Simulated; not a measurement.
**GaIr: response to strain**

Aim: deform GaIr (equal xy, yz and zx engineering shear strains of -2 %) and compute stress, forces and field gradients with LAPW, PAW and all-electron datasets made for the crystal.

Computed with an electronic-structure code (DFT PBEsol, scalar-relativistic, unless a step's input says otherwise).

### 1 The system as given

Symmetry: Pm-3m, No. 221, cubic system. Conventional cell: a = 3.004 Å, b = 3.004 Å, c = 3.004 Å, α = 90.00°, β = 90.00°, γ = 90.00°. Ga (site symmetry m-3m) is surrounded by 8 Ir at 2.60 Å. Ir (site symmetry m-3m) is surrounded by 8 Ga at 2.60 Å.

Structure file:

```cif
data_structure
_symmetry_space_group_name_H-M 'P 1'
_symmetry_Int_Tables_number 1
_cell_length_a 3.0040
_cell_length_b 3.0040
_cell_length_c 3.0040
_cell_angle_alpha 90.000
_cell_angle_beta 90.000
_cell_angle_gamma 90.000
_cell_volume 27.11
loop_
_atom_site_label
_atom_site_type_symbol
_atom_site_fract_x
_atom_site_fract_y
_atom_site_fract_z
_atom_site_occupancy
Ga1 Ga 0.00000 0.00000 0.00000 1
Ir1 Ir 0.50000 0.50000 0.50000 1
```

Atoms are numbered in the order of the input: Ga1, Ir2.

### 2 After the deformation

Space group Pm-3m before, R-3m after.

### 3 Full-potential LAPW

input.yaml

```yaml
crystal:
  lattice:
    - [3.004, -0.03004, -0.03004]
    - [-0.03004, 3.004, -0.03004]
    - [-0.03004, -0.03004, 3.004]
  atoms:
    - { symbol: Ga, position: [0.0, 0.0, 0.0] }
    - { symbol: Ir, position: [0.5, 0.5, 0.5] }
kpoints:
  mp_grid: { grid: [12, 12, 12] }
  band_path:
    path:
      - [0.0, 0.0, 0.0]
      - [0.5, 0.0, 0.0]
      - [0.5, -0.5, 0.5]
      - [0.4804921086, -0.5195078914, 0.4804921086]
      - [0.4804921086, 0.4804921086, 0.4804921086]
      - [0.0, 0.0, 0.0]
      - [0.5, -0.5, 0.0]
    npoints: 5
scf:
  occupations: { method: fermi_dirac, width: 0.05 }
hamiltonian:
  xc: pbesol
  pseudopotentials: { kind: all_electron, lapw: { basis_error: 0.00025 } }
output:
  forces: true
  stress: true
  eigenvalues: true
```

Launch:

```bash
$ dft run input.yaml --threads 1 --pin off --max-ram 3072MiB --backend cpu --events-out ev --progress --plain --runs-dir out
```

Output:

```text
LAPW: plane waves up to 9.714 Å⁻¹, error target 2.5e-4 eV per atom; small_component_spin mean_spin; Ga in spheres of 1.244 Å, 21 of its electrons in bands, Dirac shells []; Ir in spheres of 1.306 Å, 47 of its electrons in bands, Dirac shells []
Engine: dft
Pseudopotentials: kind: all_electron
Pseudopotential: Ga, LAPW, valence charge 21, Koelling and Harmon's equation, gaussian nucleus
Pseudopotential: Ir, LAPW, valence charge 47, Koelling and Harmon's equation, gaussian nucleus
Functional definition: PBEsol
  exchange = pbesol_x
  correlation = pbesol_c
Crystal: 2 atoms, lattice volume = 27.100 Å³
Basis set: ecut = 359.553165156475 eV, 425 PW (Γ), exchange–correlation at level 2
Bands: 41, of which v1, the nominal top of the filled ones, is band 34 counted from 1 (33 counted from 0)
Symmetry: 12 space group operations
Space group: R-3m (ITA 166), of the structure as read, at distance tolerance 3.0e-5 Å
k-points: 189 of 1728
Non-local potential: Ga, projectors of the file, none
Non-local potential: Ir, projectors of the file, none
Initial density: superposition of atomic densities (chi_scale 0.1, normalization cell, long waves kept (reshape's long-wave potential 0.00 eV rms))
Initial wavefunctions: plane waves of lowest kinetic energy (no species holds an atomic orbital)
Functional: x = pbesol(κ = 0.804, μ = 0.12345679012345678), c = pbesol(β = 0.046)
iter 1 solved again at ethr=5.38e-4 eV; its pass at ethr=1.00e-1 eV (dr2=3.66e-1 eV) is discarded
SCF iter   1: F=—  HF=-537750.821801 eV  |F-HF|=—  |Δ(HF+E_count)|=         —  Δρ=3.05e-2  dr2=3.66e-1  ethr=5.38e-4  ⟨swp⟩=2.6  Hψ=47391  notcnv=0
preconditioner: auto → Kerker (q_TF=auto, 3.180 Å⁻¹)  [metal: Δε(μ)=0.019 eV  Ē_g=17.442 eV  σ=0.050 eV  W_gap=0.09  n_scr=18 (ndim 8)  ℏωp=33.5 eV  f_vac=0.000  D(μ)=0.65/eV (n_scr^D=0)]
SCF iter   2: F=—  HF=-537750.609472 eV  |F-HF|=—  |Δ(HF+E_count)|=   2.12e-1  Δρ=1.49e-2  dr2=6.62e-2  ethr=5.38e-4  ⟨swp⟩=2.0  Hψ=23624  notcnv=0
SCF iter   3: F=—  HF=-537750.581161 eV  |F-HF|=—  |Δ(HF+E_count)|=   2.83e-2  Δρ=1.29e-2  dr2=7.18e-2  ethr=9.74e-5  ⟨swp⟩=2.0  Hψ=22172  notcnv=0
SCF iter   4: F=—  HF=-537750.556942 eV  |F-HF|=—  |Δ(HF+E_count)|=   2.42e-2  Δρ=4.96e-3  dr2=8.87e-3  ethr=9.74e-5  ⟨swp⟩=2.0  Hψ=22423  notcnv=0
SCF iter   5: F=—  HF=-537750.560185 eV  |F-HF|=—  |Δ(HF+E_count)|=         —  Δρ=3.42e-3  dr2=6.11e-3  ethr=1.30e-5  ⟨swp⟩=2.0  Hψ=22367  notcnv=0
the basis was enlarged: its passes take 541.4 KiB over the memory plan, 1 of 1 planned eigensolver slots
iter 6 solved again at ethr=6.06e-7 eV; its pass at ethr=8.98e-6 eV (dr2=4.12e-4 eV) is discarded
SCF iter   6: F=—  HF=-537750.555945 eV  |F-HF|=—  |Δ(HF+E_count)|=   4.24e-3  Δρ=1.04e-3  dr2=4.12e-4  ethr=6.06e-7  ⟨swp⟩=2.0  Hψ=38219  notcnv=0
SCF iter   7: F=—  HF=-537750.555866 eV  |F-HF|=—  |Δ(HF+E_count)|=   7.87e-5  Δρ=4.73e-4  dr2=4.92e-5  ethr=6.06e-7  ⟨swp⟩=2.0  Hψ=22366  notcnv=0
SCF iter   8: F=—  HF=-537750.555861 eV  |F-HF|=—  |Δ(HF+E_count)|=   5.11e-6  Δρ=1.19e-4  dr2=2.15e-6  ethr=7.24e-8  ⟨swp⟩=2.0  Hψ=22368  notcnv=0
SCF iter   9: F=—  HF=-537750.555861 eV  |F-HF|=—  |Δ(HF+E_count)|=   2.99e-7  Δρ=2.75e-5  dr2=1.71e-7  ethr=3.16e-9  ⟨swp⟩=2.0  Hψ=22367  notcnv=0
SCF iter  10: F=-537750.555861 eV  HF=-537750.555861 eV  |F-HF|=3.31e-8  |Δ(HF+E_count)|=   4.54e-8  Δρ=1.14e-5  dr2=4.04e-8  ethr=2.51e-10  ⟨swp⟩=2.0  Hψ=22367  notcnv=0
SCF 1 converged in 10 iterations: F = -537750.555861 eV  dr2 = 4.04e-8
the search or the solves at the SCF's close seem to have found levels that the self-consistency loop had missed (the run counts 1). By its estimate they hold under 1e-12 electrons; where the run keeps them, the occupations were computed again with them
NSCF: frozen V_eff on 31 k-points
SCF converged after 10 iterations
Free energy (F): -537750.555861 eV
Harris-Foulkes:  -537750.555861 eV  (|F-HF|=3.31e-8)
Internal energy: -537750.551090 eV  (E = F + TS)
E sigma→0 (E₀):  -537750.553476 eV
Entropy (-TS):   -0.004771 eV (-2.385 meV/atom)
Fermi energy:    25.665852 eV
--- Per-component energies (eV) ---
  E_band       = -6394.823598
  E_kinetic    = 602516.569545
  E_xc         = -11360.321832
  E_electrostatic = -1128906.798803  (all electrons and nuclei)
  E_smearing   = -0.004771  (= −TS)
  E_closure    = 0.000000  (closes the sum)
  E_atoms      = -537736.243388  (free atoms, spherical and without spin; not in F)
  Σ components = -537750.555861   (vs F -537750.555861, Δ=0.00e0)
  Basis errors (estimates in eV, not in F): energy 6.9e-5 per atom: plane waves 5.9e-5 (3.1e-5 summed), levels above the bands 2.0e-117, relativity 5.7e-9, radial functions 9.8e-6, core shells 1.3e-8; eigenvalues (radial functions only) 8.8e-7; not estimated: angular momenta, meshes, grids; target (lapw.basis_error) 2.5e-4; muffin-tin radii Ga 1.244 Å, Ir 1.306 Å
--- Forces (eV/Å), atoms counted from 1 ---
  atom   1  Ga    -0.00000000    -0.00000000    -0.00000000
  atom   2  Ir     0.00000000     0.00000000    -0.00000000
  max |Σ_I F_I| component: 8.41e-30 eV/Å
--- Stress (GPa, compression-positive) ---
        4.414001       1.882136       1.882136
        1.882136       4.414001       1.882136
        1.882136       1.882136       4.414001
  P = ⅓ Tr σ = 4.4140 GPa (44.140 kbar)
--- Band table (eV; the first three rows and the last of 189) ---
  k-point 0: bands = ["-464.6652", "-464.6571", "-464.6571", "-259.4322", "-259.4322", "-259.3945", "-259.3827", "-259.3827", "-118.2269", "-69.1378", "-69.1378", "-69.1254", "-66.9498", "-31.3100", "-31.3052", "-31.3052", "-31.2829", "-31.2829", "-31.2779", "-31.2489", "-23.8093", "-23.7821", "-23.7821", "10.0222", "10.0222", "10.2743", "10.2990", "10.2990", "12.5691", "20.3535", "20.3535", "24.0881", "24.1793", "24.1793", "29.3613", "29.4547", "29.4547", "35.1256", "38.2045", "38.2045", "42.9019"]
  k-point 1: bands = ["-464.6652", "-464.6571", "-464.6571", "-259.4322", "-259.4322", "-259.3945", "-259.3827", "-259.3827", "-118.2269", "-69.1379", "-69.1378", "-69.1254", "-66.9494", "-31.3101", "-31.3052", "-31.3052", "-31.2829", "-31.2829", "-31.2779", "-31.2489", "-23.8132", "-23.7877", "-23.7812", "10.0271", "10.0395", "10.2734", "10.2952", "10.2992", "12.7105", "20.3737", "20.3905", "23.8728", "23.9576", "24.1594", "28.6732", "29.7782", "29.8099", "35.6777", "37.7519", "38.6929", "43.0849"]
  k-point 2: bands = ["-464.6652", "-464.6571", "-464.6571", "-259.4322", "-259.4322", "-259.3945", "-259.3827", "-259.3827", "-118.2269", "-69.1381", "-69.1378", "-69.1256", "-66.9484", "-31.3102", "-31.3054", "-31.3051", "-31.2829", "-31.2828", "-31.2779", "-31.2489", "-23.8341", "-23.7930", "-23.7790", "10.0403", "10.0861", "10.2688", "10.2849", "10.3021", "13.1287", "20.4267", "20.4302", "23.3352", "23.4470", "24.1629", "27.2775", "30.7242", "30.7490", "36.3082", "36.7768", "40.3876", "43.1535"]
  k-point 188: bands = ["-464.6652", "-464.6571", "-464.6571", "-259.4322", "-259.4322", "-259.3945", "-259.3827", "-259.3827", "-118.2267", "-69.1393", "-69.1393", "-69.1269", "-66.9340", "-31.3113", "-31.3062", "-31.3062", "-31.2821", "-31.2821", "-31.2771", "-31.2493", "-23.9240", "-23.9062", "-23.9062", "10.1348", "10.1348", "10.1396", "10.4570", "10.4570", "18.7895", "18.7895", "18.8523", "23.9176", "25.5531", "25.5531", "28.9301", "28.9301", "29.4657", "31.9151", "32.8364", "32.8364", "33.3802"]
```

Wall time 83 s (1 thread of Arm Neoverse V2, shared host); peak memory 0.94 GiB.

Result: pressure 4.41 GPa; no gap.

### 4 PAW with frozen cores

input.yaml

```yaml
crystal:
  lattice:
    - [3.004, -0.03004, -0.03004]
    - [-0.03004, 3.004, -0.03004]
    - [-0.03004, -0.03004, 3.004]
  atoms:
    - { symbol: Ga, position: [0.0, 0.0, 0.0] }
    - { symbol: Ir, position: [0.5, 0.5, 0.5] }
kpoints:
  mp_grid: { grid: [12, 12, 12] }
scf:
  occupations: { method: fermi_dirac, width: 0.05 }
hamiltonian:
  xc: pbesol
  pseudopotentials: { kind: paw }
output:
  forces: true
  stress: true
  eigenvalues: true
  efg: { contact_densities: true }
```

Launch:

```bash
$ dft run input.yaml --threads 1 --pin off --max-ram 3072MiB --backend cpu --events-out ev --progress --plain --runs-dir out
```

Output:

```text
Ir: output.efg is read without spin–orbit coupling, which moves field gradients at and beside such atoms by some per cent and up to a factor of two; PAW files take it under magnetization.noncollinear and magnetization.spin_orbit
[... 1 set-up line as earlier in the session ...]
Pseudopotentials: kind: paw
Pseudopotential: Ga, paw, valence charge 13, recommended cutoff 420 eV (normal)
Pseudopotential: Ir, paw, valence charge 17, recommended cutoff 420 eV (normal)
[... 3 set-up lines as earlier in the session ...]
Crystal: 2 atoms, lattice volume = 27.100 Å³
Basis set: ecut = 420 eV, 503 PW (Γ), exchange–correlation on 48×48×48 points (8 copies of the dense FFT grid, shifted against one another)
Bands: 19, of which v1, the nominal top of the filled ones, is band 15 counted from 1 (14 counted from 0)
[... 2 set-up lines as earlier in the session ...]
k-points: 189 of 1728
Non-local potential: Ga, projectors of the file, l = 0: 2, l = 1: 2, l = 2: 3, l = 3: 1
Non-local potential: Ir, projectors of the file, l = 0: 3, l = 1: 2, l = 2: 2, l = 3: 1
PAW form: soft (Blöchl's): semilocal exchange-correlation on the pseudo side does not see the compensation charge
PAW frozen core: Ga, regenerated for the run's functional, and the local potential with it (the file was generated under x = pbe(κ = 0.804, μ = 0.2195149727645171), c = pbe(β = 0.06672455060314922))
PAW frozen core: Ir, regenerated for the run's functional, and the local potential with it (the file was generated under x = pbe(κ = 0.804, μ = 0.2195149727645171), c = pbe(β = 0.06672455060314922))
PAW one-centre angular grid: Ga, 590 points (default); XC on 64 Gauss nodes
PAW one-centre angular grid: Ir, 590 points (default); XC on 64 Gauss nodes
Initial density: superposition of atomic densities (neutral atoms: chi_scale 0, normalization atom), corrected by the library's trained network
Initial wavefunctions: pseudopotential atomic-orbital guess
[... 1 set-up line as earlier in the session ...]
SCF iter   1: F=—  HF=-15543.027169 eV  |F-HF|=—  |Δ(HF+E_count)|=         —  Δρ=8.68e-3  dr2=1.70e-2  ethr=1.77e-3  ⟨swp⟩=4.9  Hψ=14969  notcnv=0
preconditioner: auto → none  [metal: Δε(μ)=0.052 eV  Ē_g=14.563 eV  σ=0.050 eV  W_gap=0.25  n_scr=6 (ndim 8)  ℏωp=33.5 eV  f_vac=0.000  D(μ)=0.50/eV (n_scr^D=0)  sad-step TF]
SCF iter   2: F=—  HF=-15543.025061 eV  |F-HF|=—  |Δ(HF+E_count)|=   2.11e-3  Δρ=5.05e-3  dr2=7.82e-3  ethr=5.66e-5  ⟨swp⟩=1.3  Hψ=5224  notcnv=0
SCF iter   3: F=—  HF=-15543.023841 eV  |F-HF|=—  |Δ(HF+E_count)|=   1.22e-3  Δρ=2.10e-3  dr2=7.07e-4  ethr=2.61e-5  ⟨swp⟩=2.1  Hψ=6239  notcnv=0
SCF iter   4: F=—  HF=-15543.023223 eV  |F-HF|=—  |Δ(HF+E_count)|=   6.17e-4  Δρ=3.10e-4  dr2=1.21e-5  ethr=2.36e-6  ⟨swp⟩=2.0  Hψ=5703  notcnv=0
SCF iter   5: F=—  HF=-15543.023223 eV  |F-HF|=—  |Δ(HF+E_count)|=   6.84e-7  Δρ=4.55e-5  dr2=1.76e-7  ethr=4.04e-8  ⟨swp⟩=2.1  Hψ=5062  notcnv=0
SCF iter   6: F=-15543.023223 eV  HF=-15543.023223 eV  |F-HF|=4.37e-11  |Δ(HF+E_count)|=   4.02e-8  Δρ=5.51e-6  dr2=3.13e-9  ethr=3.33e-10  ⟨swp⟩=4.6  Hψ=14095  notcnv=0
SCF 1 converged in 6 iterations: F = -15543.023223 eV  dr2 = 3.13e-9
SCF converged after 6 iterations
Free energy (F): -15543.023223 eV
Harris-Foulkes:  -15543.023223 eV  (|F-HF|=4.37e-11)
Internal energy: -15543.018450 eV  (E = F + TS)
E sigma→0 (E₀):  -15543.020836 eV
Entropy (-TS):   -0.004772 eV (-2.386 meV/atom)
Fermi energy:    21.002908 eV
--- Per-component energies (eV) ---
  E_band       = -63.405175
  E_kinetic    = 745.117025
  E_local      = -2600.921632  (includes V_loc(G=0)·N_el)
  E_nonlocal   = 504.016248
  E_hartree    = 1149.259789
  E_xc         = -336.926411
  E_vxc        = -360.412827  (∫ρ·V_xc dr)
  E_paw        = -11040.710953  (= ΣΔE_a)
  E_vpaw       = -649.720821  (= ΣTr[D̂ρ^β])
  E_aug_tail   = -0.000059  (compensation charges beyond the density's cutoff)
  E_ewald      = -3963.980721
  E_core_change = 1.128263  (= ΣΔE_core)
  E_smearing   = -0.004772  (= −TS)
  E_closure    = 0.000000  (closes the sum)
  Σ components = -15543.023223   (vs F -15543.023223, Δ=0.00e0)
--- Forces (eV/Å), atoms counted from 1 ---
  atom   1  Ga    -0.00000000    -0.00000000     0.00000000
  atom   2  Ir     0.00000000     0.00000000    -0.00000000
  max |Σ_I F_I| component: 8.41e-30 eV/Å
--- Stress (GPa, compression-positive) ---
        4.363106       1.882978       1.882978
        1.882978       4.363106       1.882978
        1.882978       1.882978       4.363106
  P = ⅓ Tr σ = 4.3631 GPa (43.631 kbar)
--- PAW observables at the nuclei: V_zz in 10²¹ V/m², potentials from the cell's mean, atoms counted from 1 ---
  atom   1  Ga V_zz =    -2.091828   η = 0.0000   by run symmetry: allowed
            electrostatic potential = -4146.500495 V   contact ρ = 187038.247792 e/Å³
  atom   2  Ir V_zz =    -1.662665   η = 0.0000   by run symmetry: allowed
            electrostatic potential = -15792.292162 V   contact ρ = 11151977.997460 e/Å³
--- Band table (eV; the first three rows and the last of 189) ---
  k-point 0: bands = ["-71.5996", "-28.4668", "-28.4383", "-28.4383", "5.3554", "5.3554", "5.6071", "5.6315", "5.6315", "7.9038", "15.6895", "15.6895", "19.4252", "19.5171", "19.5171", "24.6962", "24.7894", "24.7894", "30.4538"]
  k-point 1: bands = ["-71.5993", "-28.4707", "-28.4440", "-28.4375", "5.3602", "5.3726", "5.6062", "5.6277", "5.6318", "8.0452", "15.7097", "15.7265", "19.2098", "19.2952", "19.4971", "24.0082", "25.1132", "25.1447", "31.0059"]
  k-point 2: bands = ["-71.5983", "-28.4912", "-28.4496", "-28.4352", "5.3734", "5.4192", "5.6017", "5.6175", "5.6346", "8.4634", "15.7627", "15.7660", "18.6719", "18.7841", "19.5004", "22.6130", "26.0592", "26.0842", "31.6378"]
  k-point 188: bands = ["-71.5838", "-28.5815", "-28.5625", "-28.5625", "5.4675", "5.4675", "5.4726", "5.7899", "5.7899", "14.1254", "14.1254", "14.1878", "19.2530", "20.8908", "20.8908", "24.2691", "24.2691", "24.8050", "27.2451"]
```

Wall time 6.2 s (1 thread of Arm Neoverse V2, shared host); peak memory 0.43 GiB.

In short: pressure 4.36 GPa; no gap; Vzz Ga1 -2.09 (η = 0.00), Ir2 -1.66 (η = 0.00) (10²¹ V/m²).

[end of part 1 of 2]
